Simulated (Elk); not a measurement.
# MgSi (P4/mmm) in Elk: single point with PBE

Aim: the single point of MgSi with PBE.

Program: Elk 11.2.3 (patched build). These are calculated values, not measurements. Logs are shortened: lines on timing, memory, paths and dates and some standing lists are left out, and cuts for length are marked.

### Step 1. The crystal as given

It takes space group P4/mmm (No. 123, tetragonal). The conventional cell has a = 2.908 Å, b = 2.908 Å, c = 4.103 Å, α = 90.00°, β = 90.00°, γ = 90.00°. Si (site symmetry 4/mmm) is surrounded by 8 Mg at 2.90 Å and 4 Si at 2.91 Å. Around Mg (site symmetry 4/mmm) lie 8 Si at 2.90 Å and 4 Mg at 2.91 Å.

The cell comes from a database or a generator and needn't be the stable form of this composition.

### Step 2. Single point, PBE

elk.in reads:

```
tasks
  0

xctype
  20

rgkmax
  8.0

gmaxvr
  14.0

lmaxapw
  10

lmaxo
  10

nrmtscf
  1.5

nempty
  8

epspot
  1e-06

epsengy
  1e-05

maxscl
  120

stype
  3

swidth
  0.001837466

tforce
  .true.

sppath
  './'

avec
  5.49606812250 0.00000000000 0.00000000000
  0.00000000000 5.49606812250 0.00000000000
  0.00000000000 0.00000000000 7.75435320239

atoms
  2
  'Si.in'
  1
  0.5000000000 0.5000000000 0.5000000000   0.000 0.000 0.000
  'Mg.in'
  1
  0.0000000000 0.0000000000 0.0000000000   0.000 0.000 0.000

ngridk
  9 9 7
```

Si.in reads:

```
 'Si'                                       : spsymb
 'silicon'                                  : spname
  -14.0000                                  : spzn
   51196.73458                              : spmass
  0.534522E-06    2.2000    46.0261    400    : rminsp, rmt, rmaxsp, nrmt
   7                                        : nstsp
   1   0   1   2.00000  T                   : nsp, lsp, ksp, occsp, spcore
   2   0   1   2.00000  T
   2   1   1   2.00000  T
   2   1   2   4.00000  T
   3   0   1   2.00000  F
   3   1   1   1.00000  F
   3   1   2   1.00000  F
   1                                        : apword
    0.1500   0  F                           : apwe0, apwdm, apwve
   0                                        : nlx
  3    : nlorb
   0   2                                    : lorbl, lorbord
    0.1500   0  F                           : lorbe0, lorbdm, lorbve
    0.1500   1  F
   1   2                                    : lorbl, lorbord
    0.1500   0  F                           : lorbe0, lorbdm, lorbve
    0.1500   1  F
   2   2
    0.3000   0  F
    0.3000   1  F
```

Mg.in reads:

```
 'Mg'                                       : spsymb
 'magnesium'                                : spname
  -12.0000                                  : spzn
   44305.30466                              : spmass
  0.577350E-06    2.2000    43.7580    400    : rminsp, rmt, rmaxsp, nrmt
   5                                        : nstsp
   1   0   1   2.00000  T                   : nsp, lsp, ksp, occsp, spcore
   2   0   1   2.00000  F
   2   1   1   2.00000  F
   2   1   2   4.00000  F
   3   0   1   2.00000  F
   1                                        : apword
    0.1500   0  F                           : apwe0, apwdm, apwve
   0                                        : nlx
  5    : nlorb
   0   2                                    : lorbl, lorbord
    0.1500   0  F                           : lorbe0, lorbdm, lorbve
    0.1500   1  F
   1   2                                    : lorbl, lorbord
    0.1500   0  F                           : lorbe0, lorbdm, lorbve
    0.1500   1  F
   0   2                                    : lorbl, lorbord
    0.1500   0  F                           : lorbe0, lorbdm, lorbve
   -2.9139   0  T
   1   2                                    : lorbl, lorbord
    0.1500   0  F                           : lorbe0, lorbdm, lorbve
   -1.7134   0  T
   2   2
    0.3000   0  F
    0.3000   1  F
```

Potentials or basis: APW+lo.

Command:

```console
OMP_NUM_THREADS=2 elk
```

INFO.OUT:

```text
┌─────────────────────────┐
│ Elk code version 11.2.3 │
└─────────────────────────┘

All units are atomic (Hartree, Bohr, etc.)

┌─────────────────────────────────────────────────┐
│ Ground-state run starting from atomic densities │
└─────────────────────────────────────────────────┘

Lattice vectors :
   5.496068122       0.000000000       0.000000000
   0.000000000       5.496068122       0.000000000
   0.000000000       0.000000000       7.754353202

Reciprocal lattice vectors :
   1.143214598       0.000000000       0.000000000
   0.000000000       1.143214598       0.000000000
   0.000000000       0.000000000      0.8102784518

Unit cell volume      :    234.2339234
Brillouin zone volume :    1.058985009

Muffin-tin inner radius fraction :   0.1000000000E-01

Nuclei treated as point charges

Species : 1 (Si)
 parameters loaded from : Si.in
 name : silicon
 nuclear charge    :   -14.00000000
 electronic charge :    14.00000000
 atomic mass :    51196.73458
 muffin-tin radius :    2.200000000
 number of radial points in muffin-tin :    597
 inner part over the whole radius :   0.9879555345E-02
 number on inner part of muffin-tin    :    421
 approximate nuclear radius :   0.5963282101E-04
 number of mesh points to nuclear radius :    196
 atomic positions (lattice), magnetic fields (Cartesian) :
  1 :   0.00000000  0.00000000  0.00000000    0.00000000  0.00000000  0.00000000

Species : 2 (Mg)
 parameters loaded from : Mg.in
 name : magnesium
 nuclear charge    :   -12.00000000
 electronic charge :    12.00000000
 atomic mass :    44305.30466
 muffin-tin radius :    2.200000000
 number of radial points in muffin-tin :    597
 inner part over the whole radius :   0.9846567034E-02
 number on inner part of muffin-tin    :    420
 approximate nuclear radius :   0.5710277704E-04
 number of mesh points to nuclear radius :    193
 atomic positions (lattice), magnetic fields (Cartesian) :
  1 :   0.50000000  0.50000000  0.50000000    0.00000000  0.00000000  0.00000000

Total number of atoms per unit cell :    2
Total muffin-tin volume :    89.20447620
 ratio of muffin-tin to unit cell volume :   0.3808349999

Spin treatment :
 spin-unpolarised

Number of Bravais lattice symmetries :   16
Number of crystal symmetries         :   16
Crystal has inversion symmetry
Real symmetric eigensolver will be used

k-point grid :      9     9     7
k-point offset :    0.000000000       0.000000000       0.000000000
k-point set is reduced with full crystal symmetry group
Total number of k-points :       60

Muffin-tin radius times maximum |G+k| :    8.000000000
 using average radius
Maximum |G+k| for APW functions       :    3.636363636
Maximum (1/2)|G+k|²                   :    6.611570248
Maximum |G| for potential and density :    14.00000000
Constant for pseudocharge density :    8
 order of it for each species :   15  15
 order of it for pair densities of each species (exact exchange by exxq0 0: 19) :   13  13
Radial integration step length :    1

G-vector grid sizes :     25    25    35
Number of G-vectors :    10923

Maximum angular momentum used for
 APW functions            :   10
 outer part of muffin-tin :   10
 inner part of muffin-tin :    2

Total nuclear charge    :   -26.00000000
Total core charge       :    12.00000000
Total valence charge    :    14.00000000
Total excess charge     :    0.000000000
Total electronic charge :    26.00000000

Effective Wigner radius, rₛ :    1.290810864

Number of empty states         :     16
Total number of valence states :     24
Total number of core states    :     12

Third-order local-orbitals added for an l without core states : T
Total number of local-orbitals :     35

Exchange-correlation functional :     20     0     0
 Perdew-Burke-Ernzerhof, Phys. Rev. Lett. 77, 3865 (1996)
 gradient requirement :    1
 generalised gradient approximation (GGA)

Smearing type :    3
[... 16 lines left out ...]

Energies :
 Fermi                       :     0.16785715290345
 sum of occupied eigenvalues :     -264.11112437224
 electron kinetic            :      491.28947432903
 core electron kinetic       :      420.65195331280
 Coulomb                     :     -944.55676796930
 Coulomb potential           :     -706.09590155401
 nuclear-nuclear             :     -100.05775717506
 electron-nuclear            :     -985.15646257701
 Madelung                    :     -591.50881719230
 xc potential                :     -49.304697147262
 exchange                    :     -36.334229344441
 correlation                 :     -1.0124651617990
 electron entropic           :    -0.25527907283842E-03
 total energy                :     -490.61424342559

Density of states at Fermi energy :    23.88095103
 (states/Hartree/unit cell)

Estimated indirect band gap :   0.2173382344E-02
 from k-point 52 to k-point 59
Estimated direct band gap   :   0.3382085057E-01
 at k-point 10

Charges :
 core                        :    12.00000000
 valence                     :    14.00000000
 interstitial                :    3.365491227
 muffin-tins (core leakage)
  species : 1 (Si)
   atom 1                    :    12.16907738     (  0.1338227103E-02)
  species : 2 (Mg)
   atom 1                    :    10.46543139     ( -0.3406489095E-06)
 total in muffin-tins        :    22.63450877
 total calculated charge     :    25.99866196
 total charge                :    26.00000000
 error                       :   0.1338042691E-02

┌─────────────────┐
│ Loop number : 2 │
└─────────────────┘

Energies :
 Fermi                       :     0.16857693108023
 sum of occupied eigenvalues :     -264.09922678854
 electron kinetic            :      490.85566241917
 core electron kinetic       :      420.31818726983
 Coulomb                     :     -944.55459304933
 Coulomb potential           :     -706.09570293013
 nuclear-nuclear             :     -100.05775717506
 electron-nuclear            :     -985.15214657446
 Madelung                    :     -591.50674158427
 xc potential                :     -48.859186277579
 exchange                    :     -36.334006622837
 correlation                 :     -1.0124886249901
 electron entropic           :    -0.25707709865593E-03
 total energy                :     -491.04568295509

Density of states at Fermi energy :    24.02324431
 (states/Hartree/unit cell)

Estimated indirect band gap :   0.2175729640E-02
 from k-point 52 to k-point 59
Estimated direct band gap   :   0.3379198820E-01
 at k-point 10

Charges :
 core                        :    12.00000000
 valence                     :    14.00000000
 interstitial                :    3.365976017
 muffin-tins (core leakage)
  species : 1 (Si)
   atom 1                    :    12.16777646     (  0.1338224895E-02)
  species : 2 (Mg)
   atom 1                    :    10.46624753     ( -0.3406489100E-06)
 total in muffin-tins        :    22.63402398
 total calculated charge     :    25.99866196
 total charge                :    26.00000000
 error                       :   0.1338040332E-02

RMS change in Kohn-Sham potential (target) :   0.5978199610     (  0.1000000000E-05)
Absolute change in total energy (target)   :   0.4314395295     (  0.1000000000E-04)

[... 12 loops left out; their totals and residuals stand in TOTENERGY.OUT and RMSDVS.OUT ...]

┌──────────────────┐
│ Loop number : 15 │
└──────────────────┘

Energies :
 Fermi                       :     0.23712784089041
 sum of occupied eigenvalues :     -262.81334885182
 electron kinetic            :      491.37965824872
 core electron kinetic       :      420.50082141229
 Coulomb                     :     -944.40470836457
 Coulomb potential           :     -705.99744957516
 nuclear-nuclear             :     -100.05775717506
 electron-nuclear            :     -984.93097361539
 Madelung                    :     -591.40598357699
 xc potential                :     -48.195557525375
 exchange                    :     -36.323319117641
 correlation                 :     -1.0136262739670
 electron entropic           :    -0.26551260854639E-03
 total energy                :     -490.36226102007

Density of states at Fermi energy :    23.49084925
 (states/Hartree/unit cell)

Estimated indirect band gap :   0.8174876266E-03
 from k-point 9 to k-point 3
Estimated direct band gap   :   0.3020206488E-01
 at k-point 3

Charges :
 core                        :    12.00000000
 valence                     :    14.00000000
 interstitial                :    3.376729354
 muffin-tins (core leakage)
  species : 1 (Si)
   atom 1                    :    12.10382863     (  0.1310953463E-02)
  species : 2 (Mg)
   atom 1                    :    10.51944201     ( -0.3406489091E-06)
 total in muffin-tins        :    22.62327065
 total calculated charge     :    25.99868925
 total charge                :    26.00000000
 error                       :   0.1310750195E-02

RMS change in Kohn-Sham potential (target) :   0.4682110185E-08 (  0.1000000000E-05)
Absolute change in total energy (target)   :   0.2956789899E-05 (  0.1000000000E-04)

Convergence targets achieved

┌──────────────────┐
│ Loop number : 16 │
└──────────────────┘

Energies :
 Fermi                       :     0.23712784341835
 sum of occupied eigenvalues :     -262.81334884834
 electron kinetic            :      491.37965825648
 core electron kinetic       :      420.50082142826
 Coulomb                     :     -944.40470837298
 Coulomb potential           :     -705.99744957076
 nuclear-nuclear             :     -100.05775717506
 electron-nuclear            :     -984.93097363426
 Madelung                    :     -591.40598358760
 xc potential                :     -48.195557534059
 exchange                    :     -36.323319118268
 correlation                 :     -1.0136262740647
 electron entropic           :    -0.26551260833176E-03
 total energy                :     -490.36226102144

Density of states at Fermi energy :    23.49084914
 (states/Hartree/unit cell)

Estimated indirect band gap :   0.8174863374E-03
 from k-point 9 to k-point 3
Estimated direct band gap   :   0.3020206457E-01
 at k-point 3

Charges :
 core                        :    12.00000000
 valence                     :    14.00000000
 interstitial                :    3.376729353
 muffin-tins (core leakage)
  species : 1 (Si)
   atom 1                    :    12.10382863     (  0.1310953457E-02)
  species : 2 (Mg)
   atom 1                    :    10.51944201     ( -0.3406489095E-06)
 total in muffin-tins        :    22.62327065
 total calculated charge     :    25.99868925
 total charge                :    26.00000000
 error                       :   0.1310750189E-02

┌──────────────────────────────┐
│ Self-consistent loop stopped │
└──────────────────────────────┘

Warning : core states of species 1 leak from the muffin-tin :   0.1310953457E-02

Wrote STATE.OUT

Warning : forces can be off the total's slope at a low rgkmax or by a GGA

Forces :
 species :    1 (Si)
  atom :    1
   Hellmann-Feynman          :     0.00000000    0.00000000    0.00000000
   IBS                       :     0.00000000   -0.00000000    0.00000000
   total force               :     0.00000000    0.00000000    0.00000000
   total magnitude           :     0.00000000
 species :    2 (Mg)
  atom :    1
   Hellmann-Feynman          :     0.00000000    0.00000000    0.00000000
   IBS                       :    -0.00000000    0.00000000    0.00000000
   total force               :     0.00000000    0.00000000    0.00000000
   total magnitude           :     0.00000000
```

Run time: 23 s. Hardware: 2 threads of Arm Neoverse V1, shared host; peak memory 0.1 GiB.

Results:

- Free energy: -13343.4369 eV
- Band gap on the k mesh: none (metal or under the smearing width)
- Density of states at the Fermi level: 0.86 states/eV per cell

Levels at points of the mesh, in eV from the Fermi level:
```
           k point  band 4  band 5  band 6  band 7  band 8  band 9  band 10  band 11
(0.00, 0.00, 0.00)  -42.81  -11.13   -2.71   -0.86    4.48    4.48     5.56     8.48
```

Caveat: some core charge leaks from the spheres.
